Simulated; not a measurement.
# BaOsO3: a trial structure relaxed, part 3 of 3

Where does BaOsO3 go from the start given, structure listed in a database for this formula (Pm-3m, No. 221)?

DFT PBEsol, scalar-relativistic, plane waves, PAW.

### Step 4. Relaxing cell and atoms

input.yaml

```yaml
crystal:
  lattice:
    - [3.9843139619, 0.0, 0.0]
    - [0.0, 3.9843139619, 0.0]
    - [0.0, 0.0, 3.9843139619]
  atoms:
    - { symbol: Ba, position: [0.0, 0.0, 0.0] }
    - { symbol: Os, position: [0.5, 0.5, 0.5] }
    - { symbol: O, position: [0.0, 0.5, 0.5] }
    - { symbol: O, position: [0.5, 0.0, 0.5] }
    - { symbol: O, position: [0.5, 0.5, 0.0] }
basis:
  ecutwfc: 420
kpoints:
  mp_grid: { grid: [10, 10, 10] }
hamiltonian:
  xc: pbesol
scf:
  occupations: { method: gaussian, width: 0.1 }
output:
  forces: true
  stress: true
  eigenvalues: true
relax:
  adjacent_minimum: "off"
  f_tol: 0.01
  max_steps: 80
  cell: { stress_tol: 0.05 }
```

Launch:

```console
$ dft run input.yaml --threads 1 --pin off --max-ram 2560MiB --backend cpu --events-out ev --progress --plain --runs-dir out
```

The log of the run:

```text
Warning: RAYON_NUM_THREADS=1 ignored (pool sized by the plan → 1); use --threads N
Engine: dft, aarch64-unknown-linux-gnu
Pseudopotentials: kind: paw
Pseudopotential: Ba, paw, valence charge 10, recommended cutoff 420 eV (normal), Ba.paw
Pseudopotential: Os, paw, valence charge 16, recommended cutoff 420 eV (normal), Os.paw
Pseudopotential: O, paw, valence charge 6, recommended cutoff 420 eV (normal), O.paw
Functional definition: PBEsol
  exchange = pbesol_x
  correlation = pbesol_c
Crystal: 5 atoms, lattice volume = 63.250 Å³
Basis set: ecut = 420 eV, 1237 PW (Γ), exchange–correlation on 54×54×54 points (8 copies of the dense FFT grid, shifted against one another)
Bands: 27, of which v1, the nominal top of the filled ones, is band 22 counted from 1 (21 counted from 0)
Symmetry: 48 space group operations
Space group: Pm-3m (ITA 221), of the structure as read, at distance tolerance 4.0e-5 Å
k-points: 56 of 1000
Non-local potential: Ba, projectors of the file, l = 0: 3, l = 1: 2, l = 2: 2, l = 3: 2
Non-local potential: Os, projectors of the file, l = 0: 3, l = 1: 2, l = 2: 2, l = 3: 1
Non-local potential: O, projectors of the file, l = 0: 2, l = 1: 2, l = 2: 1
PAW form: soft (Blöchl's): semilocal exchange-correlation on the pseudo side does not see the compensation charge
PAW frozen core: Ba, regenerated for the run's functional, and the local potential with it (the file was generated under x = pbe(κ = 0.804, μ = 0.2195149727645171), c = pbe(β = 0.06672455060314922))
PAW frozen core: Os, regenerated for the run's functional, and the local potential with it (the file was generated under x = pbe(κ = 0.804, μ = 0.2195149727645171), c = pbe(β = 0.06672455060314922))
PAW frozen core: O, regenerated for the run's functional, and the local potential with it (the file was generated under x = pbe(κ = 0.804, μ = 0.2195149727645171), c = pbe(β = 0.06672455060314922))
PAW one-centre angular grid: Ba, 194 points (default); XC on 64 Gauss nodes
PAW one-centre angular grid: Os, 590 points (default); XC on 64 Gauss nodes
PAW one-centre angular grid: O, 110 points (default); XC on 64 Gauss nodes
Initial density: superposition of atomic densities (neutral atoms: chi_scale 0, normalization atom), corrected by the library's trained network
Initial wavefunctions: pseudopotential atomic-orbital guess
Functional: x = pbesol(κ = 0.804, μ = 0.12345679012345678), c = pbesol(β = 0.046)
SCF iter   1: F=—  HF=-18797.439103 eV  |F-HF|=—  |Δ(HF+E_count)|=         —  Δρ=1.60e-2  dr2=1.29e-1  ethr=1.77e-3  ⟨swp⟩=6.1  Hψ=6784  notcnv=0
preconditioner: auto → Kerker (q_TF=auto, 2.568 Å⁻¹)  [metal: Δε(μ)=0.004 eV  Ē_g=12.999 eV  σ=0.100 eV  W_gap=0.03  n_scr=18 (ndim 8)  ℏωp=28.0 eV  f_vac=0.000  D(μ)=4.40/eV (n_scr^D=56)]
SCF iter   2: F=—  HF=-18797.408824 eV  |F-HF|=—  |Δ(HF+E_count)|=   3.03e-2  Δρ=5.18e-3  dr2=1.72e-2  ethr=2.93e-4  ⟨swp⟩=2.6  Hψ=3178  notcnv=0  defer=11
SCF iter   3: F=—  HF=-18797.404973 eV  |F-HF|=—  |Δ(HF+E_count)|=   3.85e-3  Δρ=1.30e-3  dr2=1.04e-3  ethr=3.91e-5  ⟨swp⟩=2.0  Hψ=2330  notcnv=0  defer=12
SCF iter   4: F=—  HF=-18797.404806 eV  |F-HF|=—  |Δ(HF+E_count)|=   1.67e-4  Δρ=2.46e-4  dr2=8.81e-5  ethr=2.37e-6  ⟨swp⟩=2.3  Hψ=2532  notcnv=0  defer=12
SCF iter   5: F=—  HF=-18797.405207 eV  |F-HF|=—  |Δ(HF+E_count)|=   4.01e-4  Δρ=1.18e-4  dr2=7.47e-6  ethr=2.00e-7  ⟨swp⟩=2.0  Hψ=2480  notcnv=0  defer=12
SCF iter   6: F=—  HF=-18797.405206 eV  |F-HF|=—  |Δ(HF+E_count)|=   1.31e-6  Δρ=1.74e-5  dr2=1.55e-7  ethr=1.70e-8  ⟨swp⟩=2.1  Hψ=2491  notcnv=0  defer=14
SCF iter   7: F=-18797.405206 eV  HF=-18797.405206 eV  |F-HF|=5.82e-11  |Δ(HF+E_count)|=   5.58e-8  Δρ=2.47e-6  dr2=2.87e-9  ethr=2.27e-10  ⟨swp⟩=7.5  Hψ=7175  notcnv=0
SCF 1 converged in 7 iterations: F = -18797.405206 eV  dr2 = 2.87e-9
relax step   1: F+E_penalty+E_count = -18797.40520574 eV  Δ(F+E_penalty+E_count) = +0.000e0 eV  max|allowed force component| = 8.288e-29 eV/Å  Δτ_max = 0.0000 Å  P = +0.154 GPa  Ω = 63.250 Å³  (7 SCF iters, dr2 threshold 1.00e-7 eV, accepted)
Crystal: 5 atoms, lattice volume = 63.308 Å³
Initial density: handed on by an earlier stage of this run
Initial wavefunctions: those handed on with the density
iter 1 solved again at ethr=1.32e-8 eV; its pass at ethr=3.10e-3 eV (dr2=5.82e-6 eV) is discarded
SCF iter   1: F=—  HF=-18797.404586 eV  |F-HF|=—  |Δ(HF+E_count)|=         —  Δρ=1.06e-4  dr2=5.11e-6  ethr=1.32e-8  ⟨swp⟩=2.0  Hψ=7428  notcnv=0
preconditioner: auto → Kerker (q_TF=auto, 2.568 Å⁻¹)  [metal: Δε(μ)=0.016 eV  Ē_g=13.034 eV  σ=0.100 eV  W_gap=0.09  n_scr=18 (ndim 8)  ℏωp=28.0 eV  f_vac=0.000  D(μ)=4.34/eV (n_scr^D=32)]
SCF iter   2: F=—  HF=-18797.405006 eV  |F-HF|=—  |Δ(HF+E_count)|=   4.21e-4  Δρ=3.85e-5  dr2=8.47e-7  ethr=1.16e-8  ⟨swp⟩=2.4  Hψ=2621  notcnv=0
SCF iter   3: F=—  HF=-18797.405006 eV  |F-HF|=—  |Δ(HF+E_count)|=   1.17e-7  Δρ=1.14e-5  dr2=1.36e-7  ethr=1.93e-9  ⟨swp⟩=2.2  Hψ=2277  notcnv=0
iter 4 did not close the SCF: its close was put off for the readings that it lacked (scf_convergence_deferred on its scf_iter line)
SCF iter   4: F=-18797.405006 eV  HF=-18797.405006 eV  |F-HF|=6.53e-9  |Δ(HF+E_count)|=   2.63e-8  Δρ=3.22e-6  dr2=8.53e-9  ethr=3.08e-10  ⟨swp⟩=2.1  Hψ=2275  notcnv=0
iter 5 did not close the SCF: its close was put off for the readings that it lacked (scf_convergence_deferred on its scf_iter line)
SCF iter   5: F=-18797.405006 eV  HF=-18797.405006 eV  |F-HF|=1.56e-10  |Δ(HF+E_count)|=   2.89e-9  Δρ=6.60e-7  dr2=2.73e-10  ethr=1.94e-11  ⟨swp⟩=2.0  Hψ=2354  notcnv=0
SCF iter   6: F=-18797.405006 eV  HF=-18797.405006 eV  |F-HF|=7.28e-12  |Δ(HF+E_count)|=  8.00e-11  Δρ=1.42e-7  dr2=1.39e-11  ethr=1.00e-12  ⟨swp⟩=2.0  Hψ=4587  notcnv=0
SCF 2 converged in 6 iterations: F = -18797.405006 eV  dr2 = 1.39e-11
relax step   2: F+E_penalty+E_count = -18797.40500620 eV  Δ(F+E_penalty+E_count) = +1.995e-4 eV  max|allowed force component| = 2.367e-29 eV/Å  Δτ_max = 0.0000 Å  P = -0.040 GPa  Ω = 63.308 Å³  energy of the carried Pulay correction = -2.202e-4 eV  (6 SCF iters, dr2 threshold 5.95e-8 eV, accepted)
Initial wavefunctions: pseudopotential atomic-orbital guess (no wavefunctions were taken with the density)
iter 1 solved again at ethr=1.05e-7 eV; its pass at ethr=3.10e-3 eV (dr2=4.61e-5 eV) is discarded
SCF iter   1: F=—  HF=-18797.404873 eV  |F-HF|=—  |Δ(HF+E_count)|=         —  Δρ=1.33e-5  dr2=2.05e-8  ethr=1.05e-7  ⟨swp⟩=3.9  Hψ=11084  notcnv=0
preconditioner: auto → Kerker (q_TF=auto, 2.568 Å⁻¹)  [metal: Δε(μ)=0.016 eV  Ē_g=13.035 eV  σ=0.100 eV  W_gap=0.09  n_scr=18 (ndim 8)  ℏωp=28.0 eV  f_vac=0.000  D(μ)=4.34/eV (n_scr^D=32)]
SCF iter   2: F=—  HF=-18797.405295 eV  |F-HF|=—  |Δ(HF+E_count)|=   4.22e-4  Δρ=7.07e-6  dr2=8.11e-9  ethr=4.65e-11  ⟨swp⟩=3.5  Hψ=3840  notcnv=0
SCF iter   3: F=—  HF=-18797.405295 eV  |F-HF|=—  |Δ(HF+E_count)|=   1.06e-9  Δρ=3.42e-6  dr2=1.29e-9  ethr=1.84e-11  ⟨swp⟩=2.1  Hψ=2265  notcnv=0
SCF iter   4: F=—  HF=-18797.405295 eV  |F-HF|=—  |Δ(HF+E_count)|=   1.16e-9  Δρ=6.26e-7  dr2=5.92e-11  ethr=2.94e-12  ⟨swp⟩=2.1  Hψ=2548  notcnv=0
iter 5 did not close the SCF: its close was put off for the readings that it lacked (scf_convergence_deferred on its scf_iter line)
SCF iter   5: F=-18797.405295 eV  HF=-18797.405295 eV  |F-HF|=7.28e-12  |Δ(HF+E_count)|=  5.09e-11  Δρ=8.76e-8  dr2=5.43e-12  ethr=1.00e-12  ⟨swp⟩=1.3  Hψ=1532  notcnv=0
iter 6 did not close the SCF: its close was put off for the readings that it lacked (scf_convergence_deferred on its scf_iter line)
SCF iter   6: F=-18797.405295 eV  HF=-18797.405295 eV  |F-HF|=3.64e-12  |Δ(HF+E_count)|=    0.00e0  Δρ=4.22e-8  dr2=5.22e-13  ethr=1.00e-12  ⟨swp⟩=1.1  Hψ=1517  notcnv=0
iter 7 did not close the SCF: its close was put off for the readings that it lacked (scf_convergence_deferred on its scf_iter line)
SCF iter   7: F=-18797.405295 eV  HF=-18797.405295 eV  |F-HF|=1.09e-11  |Δ(HF+E_count)|=  3.64e-12  Δρ=1.80e-8  dr2=8.03e-14  ethr=1.00e-12  ⟨swp⟩=1.1  Hψ=1520  notcnv=0
iter 8 did not close the SCF: its close was put off for the readings that it lacked (scf_convergence_deferred on its scf_iter line)
SCF iter   8: F=-18797.405295 eV  HF=-18797.405295 eV  |F-HF|=3.64e-12  |Δ(HF+E_count)|=  3.64e-12  Δρ=4.05e-9  dr2=3.22e-15  ethr=1.00e-12  ⟨swp⟩=1.1  Hψ=1515  notcnv=0
SCF iter   9: F=-18797.405295 eV  HF=-18797.405295 eV  |F-HF|=3.64e-12  |Δ(HF+E_count)|=  7.28e-12  Δρ=1.38e-9  dr2=5.00e-16  ethr=1.00e-12  ⟨swp⟩=3.2  Hψ=3684  notcnv=0
SCF 3 converged in 9 iterations: F = -18797.405295 eV  dr2 = 5.00e-16
relax step   3: F+E_penalty+E_count = -18797.40529456 eV  Δ(F+E_penalty+E_count) = -2.884e-4 eV  max|allowed force component| = 2.440e-29 eV/Å  Δτ_max = 0.0000 Å  P = -0.034 GPa  Ω = 63.308 Å³  stress off target by 3.36e-2 GPa  SCF on the basis re-selected at this cell (its energy is not comparable with the rows above)  (9 SCF iters)
basis re-selected at this cell: Δ(F+E_penalty+E_count) = -2.884e-4 eV, ΔP = +0.006 GPa vs the last step (what re-selecting the basis moved, of the pressure what is left beyond the Pulay correction that the steps carried, after the strain that the cell walked since its last selection, with what the two solves' SCF thresholds leave and, on support functions, any second-order correction that the steps lacked; it is no measure of the basis error at this ecutwfc). This SCF's stress stands 3.36e-2 GPa from its target on what of the cell is left free (relax.cell.stress_tol is 5.00e-2 GPa) and its largest allowed force component is 2.44e-29 eV/Å (relax.f_tol is 1.00e-2 eV/Å): within both
SCF converged after 9 iterations
Free energy (F): -18797.405295 eV
Harris-Foulkes:  -18797.405295 eV  (|F-HF|=3.64e-12)
Internal energy: -18797.383597 eV  (E = F + TS)
E sigma→0 (E₀):  -18797.394446 eV
Entropy (-TS):   -0.021697 eV (-4.339 meV/atom)
Fermi energy:    14.870610 eV
--- Per-component energies (eV) ---
  E_band       = -154.418444
  E_kinetic    = 1259.094463
  E_local      = -2609.415828  (includes V_loc(G=0)·N_el)
  E_nonlocal   = 205.257657
  E_hartree    = 1023.502660
  E_xc         = -651.052298
  E_vxc        = -700.502092  (∫ρ·V_xc dr)
  E_paw        = -14477.487339  (= ΣΔE_a)
  E_vpaw       = -355.865341  (= ΣTr[D̂ρ^β])
  E_aug_tail   = 0.007376  (compensation charges beyond the density's cutoff)
  E_ewald      = -3547.795518
  E_core_change = 0.505230  (= ΣΔE_core)
  E_smearing   = -0.021697  (= −TS)
  E_closure    = -0.000000  (closes the sum)
  Σ components = -18797.405295   (vs F -18797.405295, Δ=0.00e0)
--- Forces (eV/Å), atoms counted from 1 ---
  atom   1  Ba     0.00000000    -0.00000000     0.00000000
  atom   2  Os     0.00000000    -0.00000000     0.00000000
  atom   3  O     -0.00000000     0.00000000     0.00000000
  atom   4  O      0.00000000     0.00000000     0.00000000
  atom   5  O      0.00000000     0.00000000     0.00000000
  max |Σ_I F_I| component: 8.89e-29 eV/Å
--- Stress (GPa, compression-positive) ---
       -0.033552       0.000000      -0.000000
        0.000000      -0.033552      -0.000000
       -0.000000      -0.000000      -0.033552
  P = ⅓ Tr σ = -0.0336 GPa (-0.336 kbar)
--- Band table (eV; the first three rows and the last of 56) ---
  k-point 0: bands = ["-72.8063", "-32.2395", "-32.2395", "-32.2395", "-12.2504", "-5.3404", "-4.6521", "-4.6521", "2.5329", "2.5329", "2.5329", "9.3309", "9.3309", "9.3309", "10.8030", "10.8030", "10.8030", "11.6547", "11.6547", "11.6547", "11.8411", "11.8411", "11.8411", "15.2882", "15.2882", "17.3229", "17.3229"]
  k-point 1: bands = ["-72.8063", "-32.2410", "-32.2394", "-32.2394", "-12.2367", "-5.3396", "-4.6490", "-4.6281", "2.5484", "2.5484", "2.5709", "8.9545", "9.3041", "9.3041", "10.4699", "10.4699", "10.7192", "11.3447", "11.4531", "11.4531", "11.8518", "12.4248", "12.4248", "15.2891", "15.7860", "17.5071", "17.5172"]
  k-point 2: bands = ["-72.8063", "-32.2449", "-32.2392", "-32.2392", "-12.2002", "-5.3707", "-4.6411", "-4.5236", "2.5898", "2.5898", "2.6705", "8.0369", "9.2231", "9.2231", "9.9630", "9.9630", "10.5152", "10.8276", "11.2846", "11.2846", "11.8800", "13.2555", "13.2555", "15.2914", "16.6597", "17.9935", "18.0531"]
  k-point 55: bands = ["-72.8063", "-32.2528", "-32.2528", "-32.2528", "-11.9344", "-4.1343", "-4.1343", "-4.1343", "1.6708", "1.6708", "1.6708", "5.6295", "6.0649", "6.0649", "8.8372", "8.8372", "8.8372", "11.9840", "11.9840", "11.9840", "15.9170", "15.9170", "15.9170", "18.8577", "18.8577", "18.8577", "21.3429"]
--- Relaxed structure (2 steps of the walk, 2 accepted, 1 SCFs on fresh bases) ---
  F+E_penalty+E_count = -18797.40529456 eV   max|allowed force component| = 2.440e-29 eV/Å   (the final SCF, on the basis selected at the relaxed cell)
  cell:  # Å, volume = 63.3079 Å³
    - [3.9855283231653575, 0.0, 0.0]
    - [1.6049416203226965e-35, 3.9855283231653575, 0.0]
    - [8.024708101613482e-36, 0.0, 3.9855283231653575]
  atoms:
    - { symbol: Ba, position: [-2.2205966276236807e-37, -7.867481408764147e-39, 1.337471839489905e-38] }
    - { symbol: Os, position: [0.5000000000000001, 0.5000000000000001, 0.5000000000000001] }
    - { symbol: O, position: [9.263959358819851e-38, 0.5000000000000001, 0.5000000000000001] }
    - { symbol: O, position: [0.5000000000000001, -7.867481408764147e-39, 0.5000000000000001] }
    - { symbol: O, position: [0.5000000000000001, 0.5000000000000001, -2.360244422629244e-39] }
```

It took 20 s on 1 thread of Arm Neoverse V2, shared host; peak memory 0.39 GiB.

Relaxation path:

| step | E - E(step 1) (eV/cell) | largest force component (eV/Å) | pressure (GPa) | volume (Å³) |
| --- | --- | --- | --- | --- |
| 1 | 0.0000 | 0.0000 | 0.15 | 63.25 |
| 2 | 0.0002 | 0.0000 | -0.04 | 63.31 |
| 3 | -0.0001 | 0.0000 | -0.03 | 63.31 |

Step 1 is the start. Step 3 repeats the geometry before it on a plane-wave basis chosen anew for that cell, so its energy need not be comparable with the rows above.

|  | before | after | change |
| --- | --- | --- | --- |
| a (Å) | 3.984 | 3.986 | 0.0 % |
| b (Å) | 3.984 | 3.986 | 0.0 % |
| c (Å) | 3.984 | 3.986 | 0.0 % |
| volume (Å³/atom) | 12.65 | 12.66 | +0.1 % |
| shortest distance (Å) | 1.992 | 1.993 | 0.0 % |
| space group (0.01 Å) | Pm-3m | Pm-3m | same |

The run keeps the 48 symmetry operations of the start, so it could not have lowered the symmetry.

### Step 5. A further run, with the input changed

input.yaml

```yaml
crystal:
  lattice:
    - [3.18842266, 0.0, 0.0]
    - [0.0, 3.18842266, 0.0]
    - [0.0, 0.0, 3.18842266]
  atoms:
    - { symbol: Ba, position: [0.0, 0.0, 0.0] }
    - { symbol: Os, position: [0.5, 0.5, 0.5] }
    - { symbol: O, position: [0.0, 0.5, 0.5] }
    - { symbol: O, position: [0.5, 0.0, 0.5] }
    - { symbol: O, position: [0.5, 0.5, 0.0] }
basis:
  ecutwfc: 420
kpoints:
  mp_grid: { grid: [10, 10, 10] }
hamiltonian:
  xc: pbesol
scf:
  occupations: { method: gaussian, width: 0.1 }
  max_iter: 60
output:
  forces: true
  eigenvalues: true
  stress: true
```

Launch:

```console
$ dft run input.yaml --threads 1 --pin off --max-ram 2560MiB --backend cpu --events-out ev --progress --plain --runs-dir out
```

The log of the run, cut to the lines that bear on the results:

```text
Warning: RAYON_NUM_THREADS=1 ignored (pool sized by the plan → 1); use --threads N
[...]
[... 5 set-up lines as earlier in the session ...]
[...]
Crystal: 5 atoms, lattice volume = 32.414 Å³
[...]
  atom   2  Os     0.00000000     0.00000000     0.00000000
  atom   3  O      0.00000000     0.00000000    -0.00000000
  atom   4  O     -0.00000000    -0.00000000    -0.00000000
  atom   5  O      0.00000000    -0.00000000    -0.00000000
[...]
--- Stress (GPa, compression-positive) ---
      621.614190       0.000000      -0.000000
       -0.000000     621.614190       0.000000
        0.000000       0.000000     621.614190
  P = ⅓ Tr σ = 621.6142 GPa (6216.142 kbar)
--- Band table (eV; the first three rows and the last of 56) ---
[... band rows left out ...]
[...]
```

It took 3.7 s on 1 thread of Arm Neoverse V2, shared host; peak memory 0.33 GiB.

### Step 6. A look at that input

This run ends as converged. It gives a pressure of 622 GPa, far from the sound run.

The structure was scaled down until the atoms press into each other. The shortest distance in the input is 1.59 Å, between atoms 2 (Os) and 3 (O).

Fix: restore the intended size.

```
    run     ending  energy change  pressure (GPa)  gap (eV)  force (eV/Å)  cycles   time
 step 4  converged              0             0.0      0.00          0.00       -   20 s
altered  converged  +6.56 eV/atom           621.6      0.00          0.00       7  3.7 s
```

Changing the structure moves the energy by +6.56 eV/atom, and the pressure goes from 0.0 to 621.6 GPa.

### Step 7. Results

This closing draws on all 3 parts. Changes of volume or cell count from the first structure of part 1.

Formation energies count from the elements, computed with the same settings in runs not shown here.

```
                          quantity                                                                      value
                              cell  a = 3.986 Å, b = 3.986 Å, c = 3.986 Å, α = 90.00°, β = 90.00°, γ = 90.00°
                       space group                                                            Pm-3m (No. 221)
                            volume                                                              12.66 Å³/atom
                   gap on the mesh                                                               none (metal)
formation energy from the elements                                                             -1.775 eV/atom
```

The space group stayed Pm-3m, and from the first guess the volume went from 13.43 to 12.66 Å³/atom. With -1.78 eV/atom it lies under the elements, which doesn't yet make it stable against other compounds of them. The runs treat Os without spin-orbit coupling. A spin-polarised run here lost its starting moments, which speaks against magnetism, though one start doesn't rule it out.
